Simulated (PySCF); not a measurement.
# C3H9Sb: a look at the electrons, part 4 of 4

Aim: take C3H9Sb and analyse its density (charges, bond critical points, surface potential), see where an electron leaves and enters, compute its lowest excited states, localise its valence orbitals and measure its response to a uniform field.

PySCF 2.14.0; Gaussian basis, gas phase. Earlier steps stand in the parts before.

## Step 9: Response to an electric field (PBE0/def2-svpd)

The input, input.py:

```python
import numpy as np
from pyscf import gto, scf, dft
from pyscf.scf import atom_ks, atom_hf
from scipy.linalg import block_diag

def solve(mol, dm0=None, hcore=None):
    mf = (dft.UKS if mol.spin else dft.RKS)(mol, xc='pbe0')
    mf.grids.level = 3
    mf = mf.density_fit(auxbasis='def2-universal-jkfit')
    mf.conv_tol, mf.max_cycle = 1e-8, 80
    if hcore is not None:
        mf.get_hcore = lambda *args: hcore
    mf.kernel(dm0)
    if not mf.converged:
        mf = mf.newton().run(mf.mo_coeff, mf.mo_occ, max_cycle=30)
    assert mf.converged, 'SCF not converged'
    return mf

mol = gto.M(atom='''
C      0.79546    -1.63827     0.74569
Sb    -0.00105     0.00067    -0.43154
C      1.02444     1.50359     0.74946
C     -1.81418     0.13096     0.75136
H      0.69078    -1.41390     1.80173
H      1.84350    -1.78370     0.51384
H      0.25598    -2.55109     0.51970
H      0.88815     1.29425     1.80498
H      0.62418     2.48723     0.51783
H      2.08253     1.49608     0.51778
H     -1.56415     0.11057     1.80663
H     -2.33684     1.05265     0.52460
H     -2.46488    -0.70420     0.52249
''', basis='def2-svpd', ecp={'Sb': 'def2-svpd'}, charge=0, spin=0, verbose=4)
field = np.array([-0.0, -0.0, -0.01])  # atomic units
mol.set_common_orig(mol.atom_charges() @ mol.atom_coords() / mol.atom_charges().sum())
mf = solve(mol)
out = dict(dm0=mf.make_rdm1(), d0=mf.dip_moment(unit='AU'), e0=mf.e_tot)
for name, sign in (('p', 1), ('m', -1)):
    h = mf.get_hcore() + sign * np.einsum('x,xij->ij', field, mol.intor('int1e_r'))
    mi = solve(mol, mf.make_rdm1(), h)
    out.update({'dm' + name: mi.make_rdm1(), 'd' + name: mi.dip_moment(unit='AU'), 'e' + name: mi.e_tot})
# spherically averaged free atoms, for the promolecule
atom_ks.AtomSphAverageRKS.init_guess_by_vsap = lambda self, mol=None: self.init_guess_by_minao(mol)  # core potentials
atm = atom_ks.get_atm_nrks(mol, xc='pbe0')
pro = block_diag(*[(atm[a[0]][2] * atm[a[0]][3]) @ atm[a[0]][2].T for a in mol._atom])
np.savez('result.npz', pro=pro, **out)
```

Command:

```
$ OMP_NUM_THREADS=1 python input.py
```

What it wrote:

```text
[ENV] PYSCF_TMPDIR <dir>
[ENV] PYSCF_MAX_MEMORY 1650
[INPUT] verbose = 4
[INPUT] num. atoms = 13
[INPUT] num. electrons = 50
[INPUT] charge = 0
[INPUT] spin (= nelec alpha-beta = 2S) = 0
[INPUT] symmetry False subgroup None
[INPUT] Mole.unit = angstrom
[INPUT] Symbol           X                Y                Z      unit          X                Y                Z       unit  Magmom
[INPUT]  1 C      0.795460000000  -1.638270000000   0.745690000000 AA    1.503201543047  -3.095881618091   1.409149873827 Bohr   0.0
[INPUT]  2 Sb    -0.001050000000   0.000670000000  -0.431540000000 AA   -0.001984212431   0.001266116503  -0.815492411795 Bohr   0.0
[INPUT]  3 C      1.024440000000   1.503590000000   0.749460000000 AA    1.935911031049   2.841373303635   1.416274141317 Bohr   0.0
[INPUT]  4 C     -1.814180000000   0.130960000000   0.751360000000 AA   -3.428303340663   0.247478533273   1.419864620953 Bohr   0.0
[INPUT]  5 H      0.690780000000  -1.413900000000   1.801730000000 AA    1.305385012327  -2.671883767523   3.404776250413 Bohr   0.0
[INPUT]  6 H      1.843500000000  -1.783700000000   0.513840000000 AA    3.483710110636  -3.370704488387   0.971016871847 Bohr   0.0
[INPUT]  7 H      0.255980000000  -2.551090000000   0.519700000000 AA    0.483732093366  -4.820861419117   0.982090666936 Bohr   0.0
[INPUT]  8 H      0.888150000000   1.294250000000   1.804980000000 AA    1.678360257532   2.445778036718   3.410917860317 Bohr   0.0
[INPUT]  9 H      0.624180000000   2.487230000000   0.517830000000 AA    1.179529252431   4.700183508802   0.978556879084 Bohr   0.0
[INPUT] 10 H      2.082530000000   1.496080000000   0.517780000000 AA    3.935411346190   2.827181460439   0.978462392777 Bohr   0.0
[INPUT] 11 H     -1.564150000000   0.110570000000   1.806630000000 AA   -2.955815117738   0.208947017593   3.414035908423 Bohr   0.0
[INPUT] 12 H     -2.336840000000   1.052650000000   0.524600000000 AA   -4.415987596929   1.989220205023   0.991350324947 Bohr   0.0
[INPUT] 13 H     -2.464880000000  -0.704200000000   0.522490000000 AA   -4.657948129918  -1.330745136919   0.987363002824 Bohr   0.0

nuclear repulsion = 208.345903482969
number of shells = 72
number of NR pGTOs = 247
number of NR cGTOs = 164
basis = def2-svpd
ecp = {'Sb': 'def2-svpd'}

******** <class 'pyscf.df.df_jk.DFRKS'> ********
method = DFRKS
initial guess = minao
damping factor = 0
level_shift factor = 0
DIIS = <class 'pyscf.scf.diis.CDIIS'>
diis_start_cycle = 1
diis_space = 8
diis_damp = 0
SCF conv_tol = 1e-08
SCF conv_tol_grad = None
SCF max_cycles = 80
direct_scf = False
XC library pyscf.dft.libxc version 7.0.0
    S. Lehtola, C. Steigemann, M. J.T. Oliveira, and M. A.L. Marques.,  SoftwareX 7, 1–5 (2018)
XC functionals = pbe0
    C. Adamo and V. Barone.,  J. Chem. Phys. 110, 6158 (1999)
    M. Ernzerhof and G. E. Scuseria.,  J. Chem. Phys. 110, 5029 (1999)
radial grids:
    Treutler-Ahlrichs [JCP 102, 346 (1995); DOI:10.1063/1.469408] (M4) radial grids

becke partition: Becke, JCP 88, 2547 (1988); DOI:10.1063/1.454033
pruning grids: <function nwchem_prune at 0x713667587600>
grids dens level: 3
symmetrized grids: False
atomic radii adjust function: <function treutler_atomic_radii_adjust at 0x713667587ba0>
small_rho_cutoff = 0
Set gradient conv threshold to 0.0001
Initial guess from minao.
tot grids = 152584
******** <class 'pyscf.df.df.DF'> ********
auxbasis = def2-universal-jkfit
init E= -333.760919363769
  HOMO = -0.767092405650699  LUMO = -0.57563047936658  gap/eV = 5.20994
cycle= 1 E= -357.772054957203  delta_E=  -24  |g|= 2.87  |ddm|= 14.4
  HOMO = 0.00797415546013092  LUMO = 0.0492891431828335  gap/eV = 1.12424
cycle= 2 E= -355.989970296318  delta_E= 1.78  |g|= 3.57  |ddm|= 56.8
  HOMO = -0.280776099555817  LUMO = -0.0505900577905677  gap/eV = 6.26368
cycle= 3 E= -359.696808026519  delta_E= -3.71  |g|= 0.335  |ddm|= 55.6
  HOMO = -0.207359566108522  LUMO = 0.0161529625723767  gap/eV = 6.08209
cycle= 4 E= -359.733763621777  delta_E= -0.037  |g|= 0.182  |ddm|= 0.994
  HOMO = -0.232317949632462  LUMO = 0.0109361672705116  gap/eV = 6.61928
cycle= 5 E= -359.74567212844  delta_E= -0.0119  |g|= 0.0376  |ddm|= 0.409
  HOMO = -0.237767246521877  LUMO = 0.00763378436164003  gap/eV = 6.67770
cycle= 6 E= -359.746020673657  delta_E= -0.000349  |g|= 0.0133  |ddm|= 0.0618
  HOMO = -0.238347248041531  LUMO = 0.00751021778536816  gap/eV = 6.69012
cycle= 7 E= -359.746068537581  delta_E= -4.79e-05  |g|= 0.00239  |ddm|= 0.0169
  HOMO = -0.238187218796504  LUMO = 0.00759265663217236  gap/eV = 6.68801
cycle= 8 E= -359.746070378957  delta_E= -1.84e-06  |g|= 0.000347  |ddm|= 0.00503
  HOMO = -0.238147705423355  LUMO = 0.00762330936977203  gap/eV = 6.68777
cycle= 9 E= -359.746070411469  delta_E= -3.25e-08  |g|= 0.000127  |ddm|= 0.000746
  HOMO = -0.238147115111056  LUMO = 0.00762418639638692  gap/eV = 6.68778
cycle= 10 E= -359.746070415297  delta_E= -3.83e-09  |g|= 5.84e-05  |ddm|= 0.000203
  HOMO = -0.238148450238612  LUMO = 0.00762590445867943  gap/eV = 6.68786
Extra cycle  E= -359.746070414267  delta_E= 1.03e-09  |g|= 8.38e-05  |ddm|= 0.000162
converged SCF energy = -359.746070414267
Dipole moment(X, Y, Z, A.U.): -0.00010, -0.00017,  0.23277

******** <class 'pyscf.df.df_jk.DFRKS'> ********
method = DFRKS
initial guess = minao
damping factor = 0
level_shift factor = 0
DIIS = <class 'pyscf.scf.diis.CDIIS'>
diis_start_cycle = 1
diis_space = 8
diis_damp = 0
SCF conv_tol = 1e-08
SCF conv_tol_grad = None
SCF max_cycles = 80
direct_scf = False
XC library pyscf.dft.libxc version 7.0.0
    S. Lehtola, C. Steigemann, M. J.T. Oliveira, and M. A.L. Marques.,  SoftwareX 7, 1–5 (2018)
XC functionals = pbe0
    C. Adamo and V. Barone.,  J. Chem. Phys. 110, 6158 (1999)
    M. Ernzerhof and G. E. Scuseria.,  J. Chem. Phys. 110, 5029 (1999)
radial grids:
    Treutler-Ahlrichs [JCP 102, 346 (1995); DOI:10.1063/1.469408] (M4) radial grids

becke partition: Becke, JCP 88, 2547 (1988); DOI:10.1063/1.454033
pruning grids: <function nwchem_prune at 0x713667587600>
grids dens level: 3
symmetrized grids: False
atomic radii adjust function: <function treutler_atomic_radii_adjust at 0x713667587ba0>
small_rho_cutoff = 0
Overwritten attributes  get_hcore  of <class 'pyscf.df.df_jk.DFRKS'>
Set gradient conv threshold to 0.0001
tot grids = 152584
******** <class 'pyscf.df.df.DF'> ********
auxbasis = def2-universal-jkfit
init E= -359.743742681078
  HOMO = -0.22507164267059  LUMO = 0.00125500163566805  gap/eV = 6.15866
cycle= 1 E= -359.746022265725  delta_E= -0.00228  |g|= 0.0638  |ddm|= 0.408
  HOMO = -0.239956342605442  LUMO = 0.00770022786069443  gap/eV = 6.73908
cycle= 2 E= -359.745915463703  delta_E= 0.000107  |g|= 0.0706  |ddm|= 0.25
  HOMO = -0.234614645492821  LUMO = 0.00836425631809919  gap/eV = 6.61179
cycle= 3 E= -359.747578969828  delta_E= -0.00166  |g|= 0.0106  |ddm|= 0.118
  HOMO = -0.233693956773143  LUMO = 0.00821372286465415  gap/eV = 6.58264
cycle= 4 E= -359.747608070337  delta_E= -2.91e-05  |g|= 0.00108  |ddm|= 0.0151
  HOMO = -0.233776998399842  LUMO = 0.00816747720741645  gap/eV = 6.58364
cycle= 5 E= -359.747608345987  delta_E= -2.76e-07  |g|= 0.000253  |ddm|= 0.00262
  HOMO = -0.233736048285399  LUMO = 0.00817961242900339  gap/eV = 6.58286
cycle= 6 E= -359.747608361153  delta_E= -1.52e-08  |g|= 6.93e-05  |ddm|= 0.00106
  HOMO = -0.233749428485302  LUMO = 0.00817906029357417  gap/eV = 6.58321
cycle= 7 E= -359.74760836275  delta_E= -1.6e-09  |g|= 1.04e-05  |ddm|= 0.000194
  HOMO = -0.233748922101666  LUMO = 0.00817997024313997  gap/eV = 6.58322
Extra cycle  E= -359.747608362736  delta_E= 1.43e-11  |g|= 1.3e-05  |ddm|= 4.25e-05
converged SCF energy = -359.747608362736
Dipole moment(X, Y, Z, A.U.): -0.00042, -0.00010, -0.53812

******** <class 'pyscf.df.df_jk.DFRKS'> ********
method = DFRKS
initial guess = minao
damping factor = 0
level_shift factor = 0
DIIS = <class 'pyscf.scf.diis.CDIIS'>
diis_start_cycle = 1
diis_space = 8
diis_damp = 0
SCF conv_tol = 1e-08
SCF conv_tol_grad = None
SCF max_cycles = 80
direct_scf = False
XC library pyscf.dft.libxc version 7.0.0
    S. Lehtola, C. Steigemann, M. J.T. Oliveira, and M. A.L. Marques.,  SoftwareX 7, 1–5 (2018)
XC functionals = pbe0
    C. Adamo and V. Barone.,  J. Chem. Phys. 110, 6158 (1999)
    M. Ernzerhof and G. E. Scuseria.,  J. Chem. Phys. 110, 5029 (1999)
radial grids:
    Treutler-Ahlrichs [JCP 102, 346 (1995); DOI:10.1063/1.469408] (M4) radial grids

becke partition: Becke, JCP 88, 2547 (1988); DOI:10.1063/1.454033
pruning grids: <function nwchem_prune at 0x713667587600>
grids dens level: 3
symmetrized grids: False
atomic radii adjust function: <function treutler_atomic_radii_adjust at 0x713667587ba0>
small_rho_cutoff = 0
Set gradient conv threshold to 0.0001
tot grids = 152584
******** <class 'pyscf.df.df.DF'> ********
auxbasis = def2-universal-jkfit
init E= -359.748398147455
  HOMO = -0.251025918659646  LUMO = -0.00880968744190927  gap/eV = 6.59104
cycle= 1 E= -359.750622616469  delta_E= -0.00222  |g|= 0.0672  |ddm|= 0.414
  HOMO = -0.238886022219351  LUMO = 0.001679800924872  gap/eV = 6.54613
cycle= 2 E= -359.750198336772  delta_E= 0.000424  |g|= 0.0807  |ddm|= 0.261
  HOMO = -0.243469650078632  LUMO = -0.00188018771832861  gap/eV = 6.57398
cycle= 3 E= -359.752331164653  delta_E= -0.00213  |g|= 0.0106  |ddm|= 0.119
  HOMO = -0.244597070573278  LUMO = -0.0028332518041317  gap/eV = 6.57873
cycle= 4 E= -359.752361356786  delta_E= -3.02e-05  |g|= 0.00103  |ddm|= 0.0163
  HOMO = -0.244539268437405  LUMO = -0.00279650747429282  gap/eV = 6.57816
cycle= 5 E= -359.752361638839  delta_E= -2.82e-07  |g|= 0.000285  |ddm|= 0.00415
  HOMO = -0.244586485354688  LUMO = -0.00282702304171342  gap/eV = 6.57861
cycle= 6 E= -359.752361659095  delta_E= -2.03e-08  |g|= 7.39e-05  |ddm|= 0.00142
  HOMO = -0.244573113822884  LUMO = -0.0028194066271054  gap/eV = 6.57845
cycle= 7 E= -359.752361661044  delta_E= -1.95e-09  |g|= 1.33e-05  |ddm|= 0.00038
  HOMO = -0.24457579831007  LUMO = -0.00282146075067997  gap/eV = 6.57847
Extra cycle  E= -359.752361661044  delta_E= -2.27e-13  |g|= 1.44e-05  |ddm|= 7.22e-05
converged SCF energy = -359.752361661044
Dipole moment(X, Y, Z, A.U.): -0.00014, -0.00031,  1.03349
Spherically averaged atomic KS for {'H', 'Sb', 'C'}

******** <class 'pyscf.scf.atom_ks.AtomSphAverageRKS'> ********
method = AtomSphAverageRKS
initial guess = vsap
damping factor = 0
level_shift factor = 0
diis_start_cycle = 1
diis_space = 12
SCF conv_tol = 1e-09
SCF conv_tol_grad = None
SCF max_cycles = 50
direct_scf = True
direct_scf_tol = 1e-13
XC library pyscf.dft.libxc version 7.0.0
    S. Lehtola, C. Steigemann, M. J.T. Oliveira, and M. A.L. Marques.,  SoftwareX 7, 1–5 (2018)
XC functionals = pbe0
    C. Adamo and V. Barone.,  J. Chem. Phys. 110, 6158 (1999)
    M. Ernzerhof and G. E. Scuseria.,  J. Chem. Phys. 110, 5029 (1999)
radial grids:
    Treutler-Ahlrichs [JCP 102, 346 (1995); DOI:10.1063/1.469408] (M4) radial grids

becke partition: Becke, JCP 88, 2547 (1988); DOI:10.1063/1.454033
pruning grids: <function nwchem_prune at 0x713667587600>
grids dens level: 3
symmetrized grids: False
atomic radii adjust function: <function treutler_atomic_radii_adjust at 0x713667587ba0>
User specified grid scheme (100, 434)
small_rho_cutoff = 0
Set gradient conv threshold to 3.16228e-05
tot grids = 24752
init E= 170.732992677574
cycle= 1 E= 170.717736189002  delta_E= -0.0153  |g|=    0  |ddm|=  0.4
cycle= 2 E= 170.714399474371  delta_E= -0.00334  |g|=    0  |ddm|= 0.221
cycle= 3 E= 170.713357643091  delta_E= -0.00104  |g|=    0  |ddm|= 0.111
cycle= 4 E= 170.713175005622  delta_E= -0.000183  |g|=    0  |ddm|= 0.0519
cycle= 5 E= 170.713116719988  delta_E= -5.83e-05  |g|=    0  |ddm|= 0.0261
cycle= 6 E= 170.713106766023  delta_E= -9.95e-06  |g|=    0  |ddm|= 0.0122
cycle= 7 E= 170.71310357545  delta_E= -3.19e-06  |g|=    0  |ddm|= 0.00609
cycle= 8 E= 170.71310303301  delta_E= -5.42e-07  |g|=    0  |ddm|= 0.00284
cycle= 9 E= 170.713102858965  delta_E= -1.74e-07  |g|=    0  |ddm|= 0.00142
cycle= 10 E= 170.713102829406  delta_E= -2.96e-08  |g|=    0  |ddm|= 0.000664
cycle= 11 E= 170.71310281992  delta_E= -9.49e-09  |g|=    0  |ddm|= 0.000332
cycle= 12 E= 170.713102818309  delta_E= -1.61e-09  |g|=    0  |ddm|= 0.000155
cycle= 13 E= 170.713102817684  delta_E= -6.25e-10  |g|=    0  |ddm|= 4.58e-05
Extra cycle  E= 170.713102817674  delta_E= -1.03e-11  |g|=    0  |ddm|= 1.24e-05
Atomic HF for atom  C  converged. SCF energy = 170.713102817674

******** <class 'pyscf.scf.atom_ks.AtomSphAverageRKS'> ********
method = AtomSphAverageRKS
initial guess = vsap
damping factor = 0
level_shift factor = 0
diis_start_cycle = 1
diis_space = 12
SCF conv_tol = 1e-09
SCF conv_tol_grad = None
SCF max_cycles = 50
direct_scf = True
direct_scf_tol = 1e-13
XC library pyscf.dft.libxc version 7.0.0
    S. Lehtola, C. Steigemann, M. J.T. Oliveira, and M. A.L. Marques.,  SoftwareX 7, 1–5 (2018)
XC functionals = pbe0
    C. Adamo and V. Barone.,  J. Chem. Phys. 110, 6158 (1999)
    M. Ernzerhof and G. E. Scuseria.,  J. Chem. Phys. 110, 5029 (1999)
radial grids:
    Treutler-Ahlrichs [JCP 102, 346 (1995); DOI:10.1063/1.469408] (M4) radial grids

becke partition: Becke, JCP 88, 2547 (1988); DOI:10.1063/1.454033
pruning grids: <function nwchem_prune at 0x713667587600>
grids dens level: 3
symmetrized grids: False
atomic radii adjust function: <function treutler_atomic_radii_adjust at 0x713667587ba0>
User specified grid scheme (100, 434)
small_rho_cutoff = 0
Set gradient conv threshold to 3.16228e-05
tot grids = 22968
init E= -6.65465213616804
cycle= 1 E= -31.0975596549535  delta_E= -24.4  |g|=    0  |ddm|= 9.87
cycle= 2 E= -31.5176489184967  delta_E= -0.42  |g|=    0  |ddm|= 5.98
cycle= 3 E= -31.7272980459475  delta_E= -0.21  |g|=    0  |ddm|= 2.34
cycle= 4 E= -31.7510711051311  delta_E= -0.0238  |g|=    0  |ddm|= 1.27
cycle= 5 E= -31.76179475068  delta_E= -0.0107  |g|=    0  |ddm|= 0.582
cycle= 6 E= -31.7629036070371  delta_E= -0.00111  |g|=    0  |ddm|= 0.26
cycle= 7 E= -31.7633806639701  delta_E= -0.000477  |g|=    0  |ddm|= 0.127
cycle= 8 E= -31.7634311764516  delta_E= -5.05e-05  |g|=    0  |ddm|= 0.0547
cycle= 9 E= -31.7634526876521  delta_E= -2.15e-05  |g|=    0  |ddm|= 0.0272
cycle= 10 E= -31.7634549782737  delta_E= -2.29e-06  |g|=    0  |ddm|= 0.0116
cycle= 11 E= -31.7634559516292  delta_E= -9.73e-07  |g|=    0  |ddm|= 0.0058
cycle= 12 E= -31.7634560554067  delta_E= -1.04e-07  |g|=    0  |ddm|= 0.00247
cycle= 13 E= -31.7634560994843  delta_E= -4.41e-08  |g|=    0  |ddm|= 0.00124
cycle= 14 E= -31.7634561041849  delta_E= -4.7e-09  |g|=    0  |ddm|= 0.000526
cycle= 15 E= -31.7634561064377  delta_E= -2.25e-09  |g|=    0  |ddm|= 0.000161
cycle= 16 E= -31.7634561064927  delta_E= -5.5e-11  |g|=    0  |ddm|= 2.09e-05
Extra cycle  E= -31.7634561064969  delta_E= -4.21e-12  |g|=    0  |ddm|= 1.64e-05
Atomic HF for atom  Sb  converged. SCF energy = -31.7634561064969

******** <class 'pyscf.scf.atom_ks.AtomSphAverageRKS'> ********
method = AtomSphAverageRKS
initial guess = vsap
damping factor = 0
level_shift factor = 0
diis_start_cycle = 1
diis_space = 12
SCF conv_tol = 1e-09
SCF conv_tol_grad = None
SCF max_cycles = 50
direct_scf = True
direct_scf_tol = 1e-13
XC library pyscf.dft.libxc version 7.0.0
    S. Lehtola, C. Steigemann, M. J.T. Oliveira, and M. A.L. Marques.,  SoftwareX 7, 1–5 (2018)
XC functionals = pbe0
    C. Adamo and V. Barone.,  J. Chem. Phys. 110, 6158 (1999)
    M. Ernzerhof and G. E. Scuseria.,  J. Chem. Phys. 110, 5029 (1999)
radial grids:
    Treutler-Ahlrichs [JCP 102, 346 (1995); DOI:10.1063/1.469408] (M4) radial grids

becke partition: Becke, JCP 88, 2547 (1988); DOI:10.1063/1.454033
pruning grids: <function nwchem_prune at 0x713667587600>
grids dens level: 3
symmetrized grids: False
atomic radii adjust function: <function treutler_atomic_radii_adjust at 0x713667587ba0>
User specified grid scheme (100, 434)
small_rho_cutoff = 0
Set gradient conv threshold to 3.16228e-05
tot grids = 26240
init E= 207.925350429915
cycle= 1 E= 207.911853529177  delta_E= -0.0135  |g|=    0  |ddm|= 0.28
cycle= 2 E= 207.911776433675  delta_E= -7.71e-05  |g|=    0  |ddm|= 0.0211
cycle= 3 E= 207.911776158463  delta_E= -2.75e-07  |g|=    0  |ddm|= 0.00126
cycle= 4 E= 207.911776157425  delta_E= -1.04e-09  |g|=    0  |ddm|= 7.73e-05
cycle= 5 E= 207.911776157422  delta_E= -3.04e-12  |g|=    0  |ddm|= 2.37e-06
Extra cycle  E= 207.911776157421  delta_E= -8.53e-13  |g|=    0  |ddm|= 2.22e-06
Atomic HF for atom  H  converged. SCF energy = 207.911776157421
```

Run time: 45 s. Hardware: 1 thread of Intel Xeon Platinum 8488C (Sapphire Rapids), shared host; peak memory 0.77 GiB.

## Step 10: Post-processing

Change of the density in a field of 0.51 V/Å.

The induced dipole is 1.96 D (along the field); α along this axis, from the fields in both directions, is 79 bohr³ (11.6 Å³).

Electrons gather most on H5, H8 and H11 alike (Hirshfeld charge changes by −0.021 e) and leave Sb2 most (+0.083 e); 0.167 electrons are displaced in all.

## Step 11: Summary of results

The summary covers parts 1 to 4.

| quantity | value |
| --- | --- |
| dipole moment (PBE0/def2-svpd) | 0.59 D |
| HOMO, LUMO (PBE0/def2-svpd) | -6.48, 0.21 eV |
| vertical ionisation energy (PBE0/def2-svpd) | 8.44 eV |
| lowest singlet excitation (HF/def2-svp) | 6.49 eV |
| localised occupied orbitals above −45 eV (r2SCAN/def2-tzvp) | 18 |
| polarisability along the field (PBE0/def2-svpd) | 78.6 bohr³ |

At PBE0/def2-svpd: The highest Hirshfeld charge is on Sb2 (+0.30 e), the lowest on C1, C3 and C4 (−0.20 e). The ionisation energy from two SCF runs, 8.44 eV, lies 2.0 eV above −ε(HOMO) = 6.48 eV of the same level, PBE0/def2-svpd, since self-interaction lifts this functional's HOMO. The geometry was not optimised at these levels.
